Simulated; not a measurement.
# Ti6O: C on a O site

What does C on a O site do to the electrons of Ti6O? The defect is relaxed in a supercell and its densities are compared with the perfect crystal's.

Program: an electronic-structure code. Level of theory: DFT PBE, scalar-relativistic, plane waves, PAW. These are calculated values, not measurements.

**1. The structure to begin with**

Symmetry: P-31m, No. 162, trigonal system. The conventional cell has a = 5.130 Å, b = 5.130 Å, c = 4.740 Å, α = 90.00°, β = 90.00°, γ = 120.00°. Ti (site symmetry m) has 1 O at 2.08 Å as nearest neighbours. Around O (site symmetry -3m) lie 6 Ti at 2.08 Å.

Coordinates:

```cif
data_structure
_symmetry_space_group_name_H-M 'P-31m'
_symmetry_Int_Tables_number 162
_cell_length_a 5.1300
_cell_length_b 5.1300
_cell_length_c 4.7400
_cell_angle_alpha 90.000
_cell_angle_beta 90.000
_cell_angle_gamma 120.000
_cell_volume 108.03
loop_
_atom_site_label
_atom_site_type_symbol
_atom_site_symmetry_multiplicity
_atom_site_Wyckoff_symbol
_atom_site_fract_x
_atom_site_fract_y
_atom_site_fract_z
_atom_site_occupancy
Ti1 Ti 6 k 0.33300 0.00000 0.25000 1
O1 O 1 a 0.00000 0.00000 0.00000 1
```

The runs take a perfect supercell of 56 atoms; the defect goes to fractional position (0.000, 0.000, 0.000).

**2. The perfect supercell**

File input.yaml:

```yaml
crystal:
  lattice:
    - [10.26, 0.0, 0.0]
    - [-5.13, 8.885421, 0.0]
    - [0.0, 0.0, 9.48]
  atoms:
    - { symbol: Ti, position: [0.1665, 0.0, 0.125] }
    - { symbol: Ti, position: [0.1665, 0.0, 0.625] }
    - { symbol: Ti, position: [0.1665, 0.5, 0.125] }
    - { symbol: Ti, position: [0.1665, 0.5, 0.625] }
    - { symbol: Ti, position: [0.6665, 0.0, 0.125] }
    - { symbol: Ti, position: [0.6665, 0.0, 0.625] }
    - { symbol: Ti, position: [0.6665, 0.5, 0.125] }
    - { symbol: Ti, position: [0.6665, 0.5, 0.625] }
    - { symbol: Ti, position: [0.0, 0.1665, 0.125] }
    - { symbol: Ti, position: [0.0, 0.1665, 0.625] }
    - { symbol: Ti, position: [0.0, 0.6665, 0.125] }
    - { symbol: Ti, position: [0.0, 0.6665, 0.625] }
    - { symbol: Ti, position: [0.5, 0.1665, 0.125] }
    - { symbol: Ti, position: [0.5, 0.1665, 0.625] }
    - { symbol: Ti, position: [0.5, 0.6665, 0.125] }
    - { symbol: Ti, position: [0.5, 0.6665, 0.625] }
    - { symbol: Ti, position: [0.3335, 0.3335, 0.125] }
    - { symbol: Ti, position: [0.3335, 0.3335, 0.625] }
    - { symbol: Ti, position: [0.3335, 0.8335, 0.125] }
    - { symbol: Ti, position: [0.3335, 0.8335, 0.625] }
    - { symbol: Ti, position: [0.8335, 0.3335, 0.125] }
    - { symbol: Ti, position: [0.8335, 0.3335, 0.625] }
    - { symbol: Ti, position: [0.8335, 0.8335, 0.125] }
    - { symbol: Ti, position: [0.8335, 0.8335, 0.625] }
    - { symbol: Ti, position: [0.0, 0.3335, 0.375] }
    - { symbol: Ti, position: [0.0, 0.3335, 0.875] }
    - { symbol: Ti, position: [0.0, 0.8335, 0.375] }
    - { symbol: Ti, position: [0.0, 0.8335, 0.875] }
    - { symbol: Ti, position: [0.5, 0.3335, 0.375] }
    - { symbol: Ti, position: [0.5, 0.3335, 0.875] }
    - { symbol: Ti, position: [0.5, 0.8335, 0.375] }
    - { symbol: Ti, position: [0.5, 0.8335, 0.875] }
    - { symbol: Ti, position: [0.3335, 0.0, 0.375] }
    - { symbol: Ti, position: [0.3335, 0.0, 0.875] }
    - { symbol: Ti, position: [0.3335, 0.5, 0.375] }
    - { symbol: Ti, position: [0.3335, 0.5, 0.875] }
    - { symbol: Ti, position: [0.8335, 0.0, 0.375] }
    - { symbol: Ti, position: [0.8335, 0.0, 0.875] }
    - { symbol: Ti, position: [0.8335, 0.5, 0.375] }
    - { symbol: Ti, position: [0.8335, 0.5, 0.875] }
    - { symbol: Ti, position: [0.1665, 0.1665, 0.375] }
    - { symbol: Ti, position: [0.1665, 0.1665, 0.875] }
    - { symbol: Ti, position: [0.1665, 0.6665, 0.375] }
    - { symbol: Ti, position: [0.1665, 0.6665, 0.875] }
    - { symbol: Ti, position: [0.6665, 0.1665, 0.375] }
    - { symbol: Ti, position: [0.6665, 0.1665, 0.875] }
    - { symbol: Ti, position: [0.6665, 0.6665, 0.375] }
    - { symbol: Ti, position: [0.6665, 0.6665, 0.875] }
    - { symbol: O, position: [0.0, 0.0, 0.0] }
    - { symbol: O, position: [0.0, 0.0, 0.5] }
    - { symbol: O, position: [0.0, 0.5, 0.0] }
    - { symbol: O, position: [0.0, 0.5, 0.5] }
    - { symbol: O, position: [0.5, 0.0, 0.0] }
    - { symbol: O, position: [0.5, 0.0, 0.5] }
    - { symbol: O, position: [0.5, 0.5, 0.0] }
    - { symbol: O, position: [0.5, 0.5, 0.5] }
basis:
  ecutwfc: 420
  fft_grid_basis: typed
kpoints:
  mp_grid: { grid: [3, 3, 1] }
hamiltonian:
  xc: pbe
  pseudopotentials: { kind: paw }
scf:
  occupations: { method: gaussian, width: 0.05 }
output:
  forces: true
  stress: false
  eigenvalues: true
  bader: false
  write_density: true
  volumetric_format: npy
```

On the command line:

```sh
$ dft run input.yaml --threads 8 --pin off --max-ram 16384MiB --backend cpu --events-out ev --progress --plain --runs-dir out
```

The log of the run (excerpt; [...] marks lines left out):

```text
Warning: RAYON_NUM_THREADS=8 ignored (pool sized by the plan → 8); use --threads N
[...]
Pseudopotentials: kind: paw
Pseudopotential: Ti, paw, valence charge 12, recommended cutoff 420 eV (normal), Ti.paw
Pseudopotential: O, paw, valence charge 6, recommended cutoff 420 eV (normal), O.paw
Functional definition: PBE
[...]
Crystal: 56 atoms, lattice volume = 864.239 Å³
Basis set: ecut = 420 eV, 16855 PW (Γ), exchange–correlation on 144×144×128 points (8 copies of the dense FFT grid, shifted against one another)
Bands: 375, of which v1, the nominal top of the filled ones, is band 312 counted from 1 (311 counted from 0)
Symmetry: 96 space group operations
[...]
SCF converged after 8 iterations
Free energy (F): -124547.514737 eV
[...]
E sigma→0 (E₀):  -124547.469269 eV
Entropy (-TS):   -0.090936 eV (-1.624 meV/atom)
Fermi energy:    13.415753 eV
[...]
--- Forces (eV/Å), atoms counted from 1 ---
  atom   1  Ti    -0.16331606    -0.00000000     0.46887868
  atom   2  Ti    -0.16331606    -0.00000000     0.46887868
  atom   3  Ti    -0.16331606     0.00000000     0.46887868
  atom   4  Ti    -0.16331606     0.00000000     0.46887868
  atom   5  Ti    -0.16331606     0.00000000     0.46887868
  atom   6  Ti    -0.16331606     0.00000000     0.46887868
  atom   7  Ti    -0.16331606     0.00000000     0.46887868
  atom   8  Ti    -0.16331606    -0.00000000     0.46887868
[...]
--- Band table (eV) ---
[...]
```

Run time: 24 s. Hardware: 8 threads of Arm Neoverse N1, shared host; peak memory 4.6 GiB.

**3. Relaxing the defect cell**

Atoms within 3.2 Å of the site are nudged at random by about 0.03 Å and given small starting moments, so that symmetry and spin can break.

input.yaml: that of step 2 with these lines changed.

```diff
@@ -6,3 +6,3 @@
   atoms:
-    - { symbol: Ti, position: [0.1665, 0.0, 0.125] }
+    - { symbol: Ti, position: [0.1663848824, 0.0007280179, 0.1308823589], spin: 0.5 }
     - { symbol: Ti, position: [0.1665, 0.0, 0.625] }
@@ -14,3 +14,3 @@
     - { symbol: Ti, position: [0.6665, 0.5, 0.625] }
-    - { symbol: Ti, position: [0.0, 0.1665, 0.125] }
+    - { symbol: Ti, position: [-0.0014549198, 0.167092688, 0.1234376657], spin: 0.5 }
     - { symbol: Ti, position: [0.0, 0.1665, 0.625] }
@@ -28,3 +28,3 @@
     - { symbol: Ti, position: [0.8335, 0.3335, 0.625] }
-    - { symbol: Ti, position: [0.8335, 0.8335, 0.125] }
+    - { symbol: Ti, position: [0.8376047926, 0.8368846746, 0.1258045871], spin: 0.5 }
     - { symbol: Ti, position: [0.8335, 0.8335, 0.625] }
@@ -33,3 +33,3 @@
     - { symbol: Ti, position: [0.0, 0.8335, 0.375] }
-    - { symbol: Ti, position: [0.0, 0.8335, 0.875] }
+    - { symbol: Ti, position: [-0.0009696904, 0.834500522, 0.873439556], spin: 0.5 }
     - { symbol: Ti, position: [0.5, 0.3335, 0.375] }
@@ -43,3 +43,3 @@
     - { symbol: Ti, position: [0.8335, 0.0, 0.375] }
-    - { symbol: Ti, position: [0.8335, 0.0, 0.875] }
+    - { symbol: Ti, position: [0.8291614537, -0.0004207297, 0.8634150771], spin: 0.5 }
     - { symbol: Ti, position: [0.8335, 0.5, 0.375] }
@@ -47,3 +47,3 @@
     - { symbol: Ti, position: [0.1665, 0.1665, 0.375] }
-    - { symbol: Ti, position: [0.1665, 0.1665, 0.875] }
+    - { symbol: Ti, position: [0.1634709085, 0.1657837806, 0.8752041957], spin: 0.5 }
     - { symbol: Ti, position: [0.1665, 0.6665, 0.375] }
@@ -54,3 +54,3 @@
     - { symbol: Ti, position: [0.6665, 0.6665, 0.875] }
-    - { symbol: O, position: [0.0, 0.0, 0.0] }
+    - { symbol: C, position: [-0.0026212002, -0.0007913532, 0.0064282838], spin: 0.5 }
     - { symbol: O, position: [0.0, 0.0, 0.5] }
@@ -62,2 +62,4 @@
     - { symbol: O, position: [0.5, 0.5, 0.5] }
+magnetization:
+  spin_polarized: true
 basis:
@@ -75,5 +77,10 @@
   stress: false
-  eigenvalues: true
+  eigenvalues: false
   bader: false
-  write_density: true
+  write_density: false
   volumetric_format: npy
+  populations: true
+relax:
+  adjacent_minimum: "off"
+  max_steps: 30
+  f_tol: 0.05
```

On the command line:

```sh
$ dft run input.yaml --threads 8 --pin off --max-ram 16384MiB --backend cpu --events-out ev --progress --plain --runs-dir out
```

The log of the run:

```text
settings of this run that can trade accuracy for cost: output.eigenvalues: false. Do not mix this run's numbers with those of runs without the same settings; the input reference describes each key
Warning: RAYON_NUM_THREADS=8 ignored (pool sized by the plan → 8); use --threads N
Engine: dft, aarch64-unknown-linux-gnu
[... 2 set-up lines as earlier in the session ...]
Pseudopotential: C, paw, valence charge 4, recommended cutoff 420 eV (normal), C.paw
[... 2 set-up lines as earlier in the session ...]
  parameter kappa = 0.804
  parameter beta = 0.06672455060314922
  exchange = pbe_x(kappa = kappa, mu = beta*pi^2/3)
  correlation = pbe_c(beta = beta)
Crystal: 56 atoms, lattice volume = 864.239 Å³
Basis set: ecut = 420 eV, 16855 PW (Γ), exchange–correlation on 144×144×128 points (8 copies of the dense FFT grid, shifted against one another)
Bands: 376, of which v1, the nominal top of the filled ones, is band 311 counted from 1 (310 counted from 0)
Symmetry: 1 space group operations
Space group: P1 (ITA 1), of the structure as read, at distance tolerance 9.5e-5 Å
Magnetic group: BNS 1.1 (UNI 1), of the structure as read, at distance tolerance 9.5e-5 Å
k-points: 5 of 9 (time reversal used)
Non-local potential: Ti, projectors of the file, l = 0: 3, l = 1: 2, l = 2: 3, l = 3: 1
Non-local potential: C, projectors of the file, l = 0: 2, l = 1: 2, l = 2: 1
Non-local potential: O, projectors of the file, l = 0: 2, l = 1: 2, l = 2: 1
PAW form: soft (Blöchl's): semilocal exchange-correlation on the pseudo side does not see the compensation charge
PAW one-centre angular grid: Ti, 590 points (default); XC on 64 Gauss nodes
PAW one-centre angular grid: C, 110 points (default); XC on 64 Gauss nodes
PAW one-centre angular grid: O, 110 points (default); XC on 64 Gauss nodes
Initial density: superposition of atomic densities (chi_scale 0.1, normalization cell, long waves kept (reshape's long-wave potential 0.32 eV rms))
Starting moments: Σ|m| = 3.5 μB on 7 of 56 sites
Initial wavefunctions: pseudopotential atomic-orbital guess
Functional: x = pbe(κ = 0.804, μ = 0.2195149727645171), c = pbe(β = 0.06672455060314922)
SCF iter   1: F=—  HF=-124249.887233 eV  |F-HF|=—  |Δ(HF+E_count)|=         —  Δρ=5.33e-2 (↑5.17e-2 ↓5.33e-2)  dr2=2.11e2  dr2_m=2.64e-1  M=1.183 μB ∫|m|=2.385 μB  β_m=0.30  ethr=3.10e-3  ⟨swp⟩=7.6  Hψ=15915  notcnv=0
Mixer restart at iter 1: flushing history
preconditioner: auto → Kerker (q_TF=auto, 2.583 Å⁻¹)  [metal: Δε(μ)=0.007 eV  Ē_g=4.088 eV  σ=0.050 eV  W_gap=0.08  n_scr=252 (ndim 8)  ℏωp=19.5 eV  f_vac=0.000  D(μ)=34.32/eV (n_scr^D=278)]
spin=Collinear: Kerker preconditioning applied to the charge; magnetization (m = ρ↑ − ρ↓) channel mixes plain (no charge-response kernel on spin).
SCF iter   2: F=—  HF=-124235.870953 eV  |F-HF|=—  |Δ(HF+E_count)|=    1.40e1  Δρ=2.45e-2 (↑2.22e-2 ↓2.45e-2)  dr2=7.90e1  dr2_m=1.65e-1  M=0.925 μB ∫|m|=2.338 μB  β_m=0.41  ethr=3.10e-3  ⟨swp⟩=3.1  Hψ=5967  notcnv=0  defer=474
SCF iter   3: F=—  HF=-124233.132465 eV  |F-HF|=—  |Δ(HF+E_count)|=    2.74e0  Δρ=1.27e-2 (↑1.23e-2 ↓1.27e-2)  dr2=2.98e1  dr2_m=6.54e-2  M=0.686 μB ∫|m|=1.916 μB  β_m=0.52  ethr=3.10e-3  ⟨swp⟩=2.0  Hψ=5622  notcnv=0  defer=508
SCF iter   4: F=—  HF=-124229.477268 eV  |F-HF|=—  |Δ(HF+E_count)|=    3.66e0  Δρ=1.23e-2 (↑1.23e-2 ↓1.18e-2)  dr2=1.06e1  dr2_m=1.36e-2  M=0.423 μB ∫|m|=1.246 μB  β_m=0.48  ethr=3.10e-3  ⟨swp⟩=2.9  Hψ=5637  notcnv=0  defer=500
SCF iter   5: F=—  HF=-124228.679132 eV  |F-HF|=—  |Δ(HF+E_count)|=   7.98e-1  Δρ=5.29e-3 (↑5.29e-3 ↓4.72e-3)  dr2=1.30e0  dr2_m=4.88e-3  M=0.450 μB ∫|m|=1.144 μB  β_m=0.54  ethr=1.71e-3  ⟨swp⟩=2.9  Hψ=4902  notcnv=0  defer=508
SCF iter   6: F=—  HF=-124229.194658 eV  |F-HF|=—  |Δ(HF+E_count)|=   5.16e-1  Δρ=2.59e-3 (↑2.59e-3 ↓2.23e-3)  dr2=3.99e-1  dr2_m=2.82e-3  M=0.353 μB ∫|m|=0.874 μB  β_m=0.58  ethr=2.10e-4  ⟨swp⟩=2.0  Hψ=5022  notcnv=0  defer=508
[... 158 lines left out ...]
    - { symbol: Ti, position: [0.5000830191409881, 0.834523645560208, 0.3700966785503318] }
    - { symbol: Ti, position: [0.4990395113454784, 0.8345083476622385, 0.8700938146699914] }
    - { symbol: Ti, position: [0.3366846434535546, 0.00018928098114010794, 0.3692283073358325] }
    - { symbol: Ti, position: [0.335460729365109, 3.837035804142587e-5, 0.8681416297478225] }
    - { symbol: Ti, position: [0.33408354647995875, 0.4997462478777653, 0.37004099358005604] }
    - { symbol: Ti, position: [0.33494455499015974, 0.5009086043828062, 0.870084649473661] }
    - { symbol: Ti, position: [0.8344070057074976, 0.00010986372990155081, 0.3711956601824936] }
    - { symbol: Ti, position: [0.8347618804638356, 9.030206940513643e-5, 0.8682760021686114] }
    - { symbol: Ti, position: [0.8344424223827149, 0.5003577585332224, 0.3700478677425672] }
    - { symbol: Ti, position: [0.8340253702842, 0.49906793650365977, 0.8701075831415692] }
    - { symbol: Ti, position: [0.16509653550438913, 0.16551562556910876, 0.37129778279551084] }
    - { symbol: Ti, position: [0.16461264179733187, 0.16492507124890565, 0.8680129824141578] }
    - { symbol: Ti, position: [0.16531790100981858, 0.6657997483154673, 0.3700521595866712] }
    - { symbol: Ti, position: [0.16527120430852635, 0.664551995565755, 0.8700360870783641] }
    - { symbol: Ti, position: [0.6656870284609611, 0.165715394817575, 0.37016732411229314] }
    - { symbol: Ti, position: [0.6645496347936259, 0.16568956171433377, 0.8701167903270937] }
    - { symbol: Ti, position: [0.6631468354524698, 0.6633597862703231, 0.36921833644291935] }
    - { symbol: Ti, position: [0.6641062030694226, 0.6643464518994896, 0.8681108754097472] }
    - { symbol: C, position: [-0.00023536656348473176, -2.2824487056898255e-5, 8.078449202934052e-5] }
    - { symbol: O, position: [-0.0002148769816416907, 8.625553712004673e-5, 0.4999178583501755] }
    - { symbol: O, position: [-0.00035001538436668644, 0.4999584812597253, -6.591029114437658e-5] }
    - { symbol: O, position: [-0.0001416472458852791, 0.4999688231318655, 0.49995094878489277] }
    - { symbol: O, position: [0.4998030679654761, 3.195302363422362e-5, 2.3988469846358566e-6] }
    - { symbol: O, position: [0.4999957852355629, 7.576144763889544e-5, 0.5000219593110078] }
    - { symbol: O, position: [0.4996799607165978, 0.5000379838579031, -1.317331075235825e-5] }
    - { symbol: O, position: [0.4998635554762693, 0.50004549390981, 0.49997485168946004] }
--- Löwdin populations: 56 sites ---
  site symbol       q [e]    m [muB]
     0     Ti     11.6922     0.0000
     1     Ti     11.7405     0.0000
     2     Ti     11.7411    -0.0001
     3     Ti     11.7389    -0.0001
     4     Ti     11.7321    -0.0000
     5     Ti     11.7440    -0.0000
     6     Ti     11.7410    -0.0001
     7     Ti     11.7388    -0.0001
     8     Ti     11.6924    -0.0000
     9     Ti     11.7409    -0.0000
    10     Ti     11.7320    -0.0000
    11     Ti     11.7438    -0.0000
    12     Ti     11.7410    -0.0001
    13     Ti     11.7390    -0.0001
    14     Ti     11.7409    -0.0001
    15     Ti     11.7391    -0.0001
    16     Ti     11.7321    -0.0000
    17     Ti     11.7440    -0.0000
    18     Ti     11.7410    -0.0001
    19     Ti     11.7388    -0.0001
    20     Ti     11.7411    -0.0001
    21     Ti     11.7392    -0.0001
    22     Ti     11.6923     0.0000
    23     Ti     11.7407    -0.0000
    24     Ti     11.7440    -0.0000
    25     Ti     11.7322    -0.0000
    26     Ti     11.7406    -0.0000
    27     Ti     11.6924    -0.0000
    28     Ti     11.7390    -0.0001
    29     Ti     11.7409    -0.0001
    30     Ti     11.7390    -0.0001
    31     Ti     11.7409    -0.0001
    32     Ti     11.7438    -0.0000
    33     Ti     11.7319    -0.0000
    34     Ti     11.7391    -0.0001
    35     Ti     11.7410    -0.0001
    36     Ti     11.7405    -0.0000
    37     Ti     11.6921     0.0000
    38     Ti     11.7389    -0.0001
    39     Ti     11.7409    -0.0001
    40     Ti     11.7407    -0.0000
    41     Ti     11.6925     0.0000
    42     Ti     11.7389    -0.0001
    43     Ti     11.7410    -0.0001
    44     Ti     11.7390    -0.0001
    45     Ti     11.7410    -0.0001
    46     Ti     11.7438    -0.0000
    47     Ti     11.7322    -0.0000
    48      C      4.9307    -0.0000
    49      O      6.6628    -0.0000
    50      O      6.6673     0.0000
    51      O      6.6633    -0.0000
    52      O      6.6674    -0.0000
    53      O      6.6634    -0.0000
    54      O      6.6673    -0.0000
    55      O      6.6633    -0.0000
  spilling = 0.011578 (of n_electrons = 622.000000)
settings of this run that can trade accuracy for cost: output.eigenvalues: false. Do not mix this run's numbers with those of runs without the same settings; the input reference describes each key
```

It took 28 min on 8 threads of Arm Neoverse N1, shared host; peak memory 11 GiB.

```tsv
step	energy from step 1 (eV)	largest force component (eV/Å)
1	0.000	1.007
2	-0.428	0.684
3	1.347	1.329
4	-0.794	0.048
```

(Continued in part 2 of 3.)
